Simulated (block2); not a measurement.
**SnSe (SMILES [Se][Sn]) at DMRG/ANO-RCC-MB**

What is the energy change on altering one bond length of SnSe at DMRG/ANO-RCC-MB? 

Program for the calculation: block2 0.5.4.

5 further runs of the same task are left out: 1 that didn't finish, 4 set aside as unsound or not needed.

### 1 The structure to begin with

The species is SnSe (2 atoms), meant as a singlet with charge 0. As SMILES, `[Se][Sn]`. The shape is that of a PBE0-D4/def2-TZVP optimisation.

Bond lengths: Se1–Sn2 2.325 Å.

### 2 A single-point energy at DMRG/ANO-RCC-MB

Input file make_fcidump.py:

```python
from pyscf import ao2mo, cc, dft, gto, mcscf, mp, scf
from pyscf.tools import fcidump

geom = "mol.xyz"
mol = gto.M(
    atom=geom,
    basis="ano-rcc-mb",
    charge=0,
    verbose=4,
    max_memory=2000,
)
print("nao                            = %d" % (mol.nao))
mf = scf.RHF(mol)
mf.conv_tol = 1e-10
mf.max_cycle = 200
mf.kernel()
if not mf.converged:
    mf = mf.newton().run(mf.mo_coeff, mf.mo_occ)
print("E(SCF)                         = %.10f" % (mf.e_tot))
# MP2, CCSD and CCSD(T) with the same frozen core
ref = mf
pt = mp.MP2(ref, frozen=27).run()
mycc = cc.CCSD(ref, frozen=27)
mycc.max_cycle = 150
mycc.kernel()
print("MP2 total energy               = %.10f" % (pt.e_tot))
if mycc.converged:
    print(f"E(CCSD)                        = {mycc.e_tot:.10f}")
    print(f"CCSD(T) total energy           = {mycc.e_tot + mycc.ccsd_t():.10f}")
    print("T1 diagnostic                  = %.4f" % (mycc.get_t1_diagnostic()))
# a few density functionals on the same geometry and basis
ks = dft.RKS(mol, xc="bhandhlyp").set(conv_tol=1e-9, verbose=3).run()
if ks.converged:
    print(f"E(BHLYP)                       = {ks.e_tot:.8f}")
ks = dft.RKS(mol, xc="pbe").set(conv_tol=1e-9, verbose=3).run()
if ks.converged:
    print("E(PBE)                         = %.8f" % (ks.e_tot))
ks = dft.RKS(mol, xc="lda,vwn5").set(conv_tol=1e-9, verbose=3).run()
if ks.converged:
    print("E(SVWN5)                       = %.8f" % (ks.e_tot))
ks = dft.RKS(mol, xc="blyp").set(conv_tol=1e-9, verbose=3).run()
if ks.converged:
    print("E(BLYP)                        = %.8f" % (ks.e_tot))
# rotate to MP2 natural orbitals
occ_no, mo = mcscf.addons.make_natural_orbitals(mp.MP2(mf, frozen=27).run())
mf.mo_coeff = mo
# write the integrals of the correlated orbitals
cas = mcscf.CASCI(mf, 18, 30)
h1, ecore = cas.get_h1eff()
fcidump.from_integrals("FCIDUMP", h1, cas.get_h2eff(), 18, 30, nuc=ecore, ms=0)
# exact diagonalisation in the same space
ci = mcscf.CASCI(mf, 18, (15, 15))
ci.fix_spin_(ss=0)
ci.fcisolver.conv_tol = 1e-10
ci.fcisolver.max_cycle = 200
ci.kernel()
print(f"FCI energy                     = {ci.e_tot:.10f}")
```

Input file input.conf:

```
sym c1
orbitals FCIDUMP
nelec 30
spin 0
irrep 1
schedule
0 400 1E-09 1E-04
2 600 1E-09 1E-04
5 800 1E-09 1E-05
8 800 1E-10 0.0
end
maxiter 14
sweep_tol 1E-06
gaopt default
mem 2g
num_thrds 1
prefix ./tmp
outputlevel 1
```

Command:

```
$ python make_fcidump.py && block2main input.conf
```

What it wrote:

```text
$ python make_fcidump.py

[INPUT] verbose = 4
[INPUT] num. atoms = 2
[INPUT] num. electrons = 84
[INPUT] charge = 0
[INPUT] spin (= nelec alpha-beta = 2S) = 0
[INPUT] symmetry False subgroup None
[INPUT] Mole.unit = angstrom
[INPUT] Symbol           X                Y                Z      unit          X                Y                Z       unit  Magmom
[INPUT]  1 Se     0.000000000000   0.000000000000   0.006530000000 AA    0.000000000000   0.000000000000   0.012339911593 Bohr   0.0
[INPUT]  2 Sn     0.000000000000   0.000000000000   2.331810000000 AA    0.000000000000   0.000000000000   4.406482274522 Bohr   0.0

nuclear repulsion = 386.878680659533
number of shells = 6
number of NR pGTOs = 270
number of NR cGTOs = 45
basis = ano-rcc-mb
ecp = {}
CPU time:         0.58
nao                            = 45

******** <class 'pyscf.scf.hf.RHF'> ********
method = RHF
initial guess = minao
damping factor = 0
level_shift factor = 0
DIIS = <class 'pyscf.scf.diis.CDIIS'>
diis_start_cycle = 1
diis_space = 8
diis_damp = 0
SCF conv_tol = 1e-10
SCF conv_tol_grad = None
SCF max_cycles = 200
direct_scf = True
direct_scf_tol = 1e-13
chkfile to save SCF result = tmp7d4109jc
max_memory 2000 MB (current use 157 MB)
Set gradient conv threshold to 1e-05
Initial guess from minao.
init E= -8231.86615523014
  HOMO = -0.197170930147542  LUMO = -0.0261923004388428  gap/eV = 4.65257
cycle= 1 E= -8231.76620901262  delta_E= 0.0999  |g|= 0.247  |ddm|= 1.97
  HOMO = -0.288138325734289  LUMO = -0.0170260424267311  gap/eV = 7.37734
cycle= 2 E= -8231.79081224738  delta_E= -0.0246  |g|= 0.227  |ddm|= 1.26
  HOMO = -0.311773161314946  LUMO = -0.00959589271302354  gap/eV = 8.22266
cycle= 3 E= -8231.82248537157  delta_E= -0.0317  |g|= 0.0111  |ddm|= 0.482
  HOMO = -0.312514866005556  LUMO = -0.00647500737016168  gap/eV = 8.32777
cycle= 4 E= -8231.82262005989  delta_E= -0.000135  |g|= 0.00202  |ddm|= 0.0554
  HOMO = -0.312745811041685  LUMO = -0.00758603493952905  gap/eV = 8.30382
cycle= 5 E= -8231.82262432946  delta_E= -4.27e-06  |g|= 0.000902  |ddm|= 0.00889
  HOMO = -0.312755988417375  LUMO = -0.00767392425525226  gap/eV = 8.30171
cycle= 6 E= -8231.82262537751  delta_E= -1.05e-06  |g|= 0.000255  |ddm|= 0.00474
  HOMO = -0.312756140743665  LUMO = -0.00773631202354939  gap/eV = 8.30001
cycle= 7 E= -8231.82262547919  delta_E= -1.02e-07  |g|= 1.31e-05  |ddm|= 0.00192
  HOMO = -0.312754735095485  LUMO = -0.00773783928431319  gap/eV = 8.29993
cycle= 8 E= -8231.8226254794  delta_E= -2.11e-10  |g|= 7.3e-07  |ddm|= 9.52e-05
  HOMO = -0.31275465830027  LUMO = -0.00773753524370365  gap/eV = 8.29994
cycle= 9 E= -8231.8226254794  delta_E= -7.28e-12  |g|= 3.27e-08  |ddm|= 3.95e-06
  HOMO = -0.312754654152913  LUMO = -0.00773753139278574  gap/eV = 8.29994
Extra cycle  E= -8231.8226254794  delta_E= 7.28e-12  |g|= 7.04e-09  |ddm|= 5.82e-08
converged SCF energy = -8231.8226254794
E(SCF)                         = -8231.8226254794

******** <class 'pyscf.mp.mp2.RMP2'> ********
nocc = 15, nmo = 18
frozen orbitals 27
max_memory 2000 MB (current use 168 MB)
E(RMP2) = -8231.87638319609  E_corr = -0.053757716690165
E(SCS-RMP2) = -8231.87640577413  E_corr = -0.053780294728808
E_corr(same-spin) = -0.0123795753454501
E_corr(oppo-spin) = -0.041378141344715

******** <class 'pyscf.cc.ccsd.CCSD'> ********
CC2 = 0
CCSD nocc = 15, nmo = 18
frozen orbitals 27
max_cycle = 150
direct = 0
conv_tol = 1e-07
conv_tol_normt = 1e-05
diis_space = 6
diis_start_cycle = 0
diis_start_energy_diff = 1e+09
max_memory 2000 MB (current use 169 MB)
Init t2, MP2 energy = -8231.87638319625  E_corr(MP2) -0.0537577168492549
Init E_corr(CCSD) = -0.0537577168492549
cycle = 1  E_corr(CCSD) = -0.0541900515422022  dE = -0.000432334693  norm(t1,t2) = 0.092437
cycle = 2  E_corr(CCSD) = -0.0597093299199066  dE = -0.00551927838  norm(t1,t2) = 0.0295518
cycle = 3  E_corr(CCSD) = -0.0597129629898628  dE = -3.63306996e-06  norm(t1,t2) = 0.0151993
cycle = 4  E_corr(CCSD) = -0.0609608850750501  dE = -0.00124792209  norm(t1,t2) = 0.00717957
cycle = 5  E_corr(CCSD) = -0.060986983992129  dE = -2.60989171e-05  norm(t1,t2) = 0.00132814
cycle = 6  E_corr(CCSD) = -0.0609729297083824  dE = 1.40542837e-05  norm(t1,t2) = 0.000322604
cycle = 7  E_corr(CCSD) = -0.0609654968853417  dE = 7.43282304e-06  norm(t1,t2) = 6.95257e-05
cycle = 8  E_corr(CCSD) = -0.0609681160262848  dE = -2.61914094e-06  norm(t1,t2) = 2.56173e-05
cycle = 9  E_corr(CCSD) = -0.0609681522868324  dE = -3.62605476e-08  norm(t1,t2) = 5.98412e-06
CCSD converged
E(CCSD) = -8231.883593631685  E_corr = -0.06096815228683238
MP2 total energy               = -8231.8763831961
E(CCSD)                        = -8231.8835936317
CCSD(T) correction = -0.0060895481725029
CCSD(T) total energy           = -8231.8896831799
T1 diagnostic                  = 0.0195
radial grids:
    Treutler-Ahlrichs [JCP 102, 346 (1995); DOI:10.1063/1.469408] (M4) radial grids

becke partition: Becke, JCP 88, 2547 (1988); DOI:10.1063/1.454033
pruning grids: <function nwchem_prune at 0xe689d095c180>
grids dens level: 3
symmetrized grids: False
atomic radii adjust function: <function treutler_atomic_radii_adjust at 0xe689d095c680>
tot grids = 42384
converged SCF energy = -8236.34426763317
E(BHLYP)                       = -8236.34426763
radial grids:
    Treutler-Ahlrichs [JCP 102, 346 (1995); DOI:10.1063/1.469408] (M4) radial grids

becke partition: Becke, JCP 88, 2547 (1988); DOI:10.1063/1.454033
pruning grids: <function nwchem_prune at 0xe689d095c180>
grids dens level: 3
symmetrized grids: False
atomic radii adjust function: <function treutler_atomic_radii_adjust at 0xe689d095c680>
tot grids = 42384
converged SCF energy = -8235.64846721385
E(PBE)                         = -8235.64846721
radial grids:
    Treutler-Ahlrichs [JCP 102, 346 (1995); DOI:10.1063/1.469408] (M4) radial grids

becke partition: Becke, JCP 88, 2547 (1988); DOI:10.1063/1.454033
pruning grids: <function nwchem_prune at 0xe689d095c180>
grids dens level: 3
symmetrized grids: False
atomic radii adjust function: <function treutler_atomic_radii_adjust at 0xe689d095c680>
tot grids = 42384
converged SCF energy = -8226.79952889967
E(SVWN5)                       = -8226.79952890
radial grids:
    Treutler-Ahlrichs [JCP 102, 346 (1995); DOI:10.1063/1.469408] (M4) radial grids

becke partition: Becke, JCP 88, 2547 (1988); DOI:10.1063/1.454033
pruning grids: <function nwchem_prune at 0xe689d095c180>
grids dens level: 3
symmetrized grids: False
atomic radii adjust function: <function treutler_atomic_radii_adjust at 0xe689d095c680>
tot grids = 42384
converged SCF energy = -8236.6877816984
E(BLYP)                        = -8236.68778170

******** <class 'pyscf.mp.mp2.RMP2'> ********
nocc = 15, nmo = 18
frozen orbitals 27
max_memory 2000 MB (current use 207 MB)
E(RMP2) = -8231.87638319609  E_corr = -0.053757716690165
E(SCS-RMP2) = -8231.87640577413  E_corr = -0.053780294728808
E_corr(same-spin) = -0.0123795753454501
E_corr(oppo-spin) = -0.041378141344715

******** <class 'pyscf.mcscf.casci.CASCI'> ********
CAS (15e+15e, 18o), ncore = 27, nvir = 0
natorb = False
canonicalization = True
sorting_mo_energy = False
max_memory 2000 MB (current use 207 MB)
******** <class 'pyscf.fci.addons.SpinPenaltyFCISolver'> ********
max. cycles = 200
conv_tol = 1e-10
davidson only = True
linear dependence = 1e-12
level shift = 0.001
max iter space = 12
max_memory 2000 MB
nroots = 1
pspace_size = 400
spin = None
Density matrix diagonal elements [1.99999209 1.99999209 1.99999006 1.99999006 1.99998992 1.99989766
 1.99985517 1.99985517 1.99972926 1.99972926 1.99803143 1.95426585
 1.94712502 1.92640898 1.92640898 0.10685132 0.10685132 0.03503634]
CASCI converged
CASCI E = -8231.89073419723  E(CI) = -252.367066534993  S^2 = 0.0000000
FCI energy                     = -8231.8907341972

$ block2main input.conf

********************************** INPUT START **********************************
sym                                                             c1
orbitals                                                   FCIDUMP
nelec                                                           30
spin                                                             0
irrep                                                            1
maxiter                                                         14
sweep_tol                                                    1E-06
gaopt                                                      default
mem                                                             2g
num_thrds                                                        1
prefix                                                       ./tmp
outputlevel                                                      1
schedule                  Sweep   0-   1 : Mmps =   400 Noise =    0.0001 DavTol =     1e-09
                          Sweep   2-   4 : Mmps =   600 Noise =    0.0001 DavTol =     1e-09
                          Sweep   5-   7 : Mmps =   800 Noise =     1e-05 DavTol =     1e-09
                          Sweep   8-  13 : Mmps =   800 Noise =         0 DavTol =     1e-10
********************************** INPUT END   **********************************

SPIN ADAPTED - REAL DOMAIN - DOUBLE PREC
qc mpo type =  QCTypes.Conventional
 UseMainStack = 0 MinDiskUsage = 1 MinMemUsage = 0 IBuf = 0 OBuf = 0
 FPCompression: prec = 1.00e-16 chunk = 1024
 IMain = 0 B / 134 MB DMain = 0 B / 687 MB ISeco = 0 B / 57.2 MB DSeco = 0 B / 1.01 GB
 OpenMP = 1 TBB = 0 BLIS = 0 MKL = NONE  SeqType = Tasked AlignType = None MKLIntLen = 4
 THREADING = 2 layers : Global | Operator BatchedGEMM
 NUMBER : Global = 1 Operator = 1 Quanta = 0 MKL = 1
 COMPLEX = 1 SINGLE-PREC = 1 KSYMM = 0
using gaopt reorder =  [ 8  9  7  6  5 15 11 12 17 16 14 10 13  4  0  3  2  1]
read integral finished 3.630013589048758
integral sym error =            0
MinMPOMemUsage =  False
MPS =  CCRRRRRRRRRRRRRRRR 0 2 < N=30 S=0 PG=0 >
GS INIT MPS BOND DIMS =       1     3    10    35    95   190   290   337   403   405   385   316   267   189    94    35    10     3     1
pre-mpo memory usage =  163 MB
build mpo start ...
build mpo finished ... Tread = 0.000 Twrite = 0.000 T = 0.034
simpl mpo start ...
simpl mpo finished ... Tread = 0.000 Twrite = 0.000 T = 0.129
GS MPO BOND DIMS =      23    30    41    56    75    98   125   156   191   156   125    98    75    56    41    30    23     1
build 1pdm mpo 3.8515626849839464
build identity mpo 3.853331231046468
memory usage =  207 MB
para mpo finished 3.8540868890704587
env init finished 9.1979876360856

Sweep =    0 | Direction =  forward | Bond dimension =  400 | Noise =  1.00e-04 | Dav threshold =  1.00e-09
Time elapsed =    257.083 | E =   -8231.8906518242 | DW = 7.16985e-11

Sweep =    1 | Direction = backward | Bond dimension =  400 | Noise =  1.00e-04 | Dav threshold =  1.00e-09
Time elapsed =    289.215 | E =   -8231.8907341965 | DE = -8.24e-05 | DW = 1.38685e-10

Sweep =    2 | Direction =  forward | Bond dimension =  600 | Noise =  1.00e-04 | Dav threshold =  1.00e-09
Time elapsed =    317.746 | E =   -8231.8907341970 | DE = -4.83e-10 | DW = 1.86038e-12

Sweep =    3 | Direction = backward | Bond dimension =  600 | Noise =  1.00e-04 | Dav threshold =  1.00e-09
Time elapsed =    346.990 | E =   -8231.8907341970 | DE = -1.22e-12 | DW = 2.57137e-12

Sweep =    4 | Direction =  forward | Bond dimension =  600 | Noise =  1.00e-04 | Dav threshold =  1.00e-09
Time elapsed =    377.312 | E =   -8231.8907341970 | DE = 1.17e-12 | DW = 1.50368e-12

Sweep =    5 | Direction = backward | Bond dimension =  800 | Noise =  1.00e-05 | Dav threshold =  1.00e-09
Time elapsed =    401.210 | E =   -8231.8907341970 | DE = 6.08e-12 | DW = 4.34466e-13

Sweep =    6 | Direction =  forward | Bond dimension =  800 | Noise =  1.00e-05 | Dav threshold =  1.00e-09
Time elapsed =    423.637 | E =   -8231.8907341970 | DE = 1.71e-13 | DW = 4.69028e-13

Sweep =    7 | Direction = backward | Bond dimension =  800 | Noise =  1.00e-05 | Dav threshold =  1.00e-09
Time elapsed =    445.810 | E =   -8231.8907341970 | DE = 8.16e-12 | DW = 3.71615e-13

Sweep =    8 | Direction =  forward | Bond dimension =  800 | Noise =  0.00e+00 | Dav threshold =  1.00e-10
Time elapsed =    460.071 | E =   -8231.8907341973 | DE = -3.15e-10 | DW = 1.62030e-13

Final canonical form =  LLLLLLLLLLLLLLLLLC 16
DMRG Energy = -8231.890734197271740
```

It took 9.8 min on 1 thread of Arm Neoverse V1, shared host; peak memory 0.88 GiB.

(Part 1 of 2 ends here.)
